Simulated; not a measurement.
Input of a run:

input.yaml

```yaml
crystal:
  lattice:
    - [3.147, 0.0, 0.0]
    - [0.0, 3.147, 0.0]
    - [0.0, 0.0, 4.17]
  atoms:
    - { symbol: Hg, position: [0.0, 0.0, 0.0] }
    - { symbol: Zr, position: [0.5, 0.5, 0.5] }
hamiltonian:
  xc: blyp
  pseudopotentials: { kind: paw }
kpoints:
  mp_grid: { grid: [8, 8, 7] }
scf:
  occupations: { method: fermi_dirac, width: 0.05 }
output:
  forces: true
  stress: true
  eigenvalues: true
relax:
  f_tol: 0.01
  max_steps: 40
  cell: { stress_tol: 0.05 }
```

Potentials or basis: built-in PAW.

Command:

```bash
$ dft run input.yaml --threads 2 --pin off --max-ram 5632MiB --backend cpu --events-out ev --progress --plain --runs-dir out
```

(1) What does it give for the space group after relaxing (to 0.05 Å)?

(2) What does it give for the relaxed cell?

(3) Predict the relaxed volume.

Results:

(1) P4/mmm (No. 123).

(2) a = 3.221 Å, b = 3.221 Å, c = 4.375 Å, α = 90.00°, β = 90.00°, γ = 90.00°.

(3) 22.70 Å³/atom.

Caveat: the PAW data sets come from PBE, with cores solved anew for the run's functional, which leaves a small shift of forces and pressure.

Run time: the BLYP cell relaxation behind this (2 atoms in its input) took 7.2 s of wall time on 2 threads of Arm Neoverse V2, with a peak memory of 0.38 GiB. The host was shared, so the time is rough. The program was a development build.
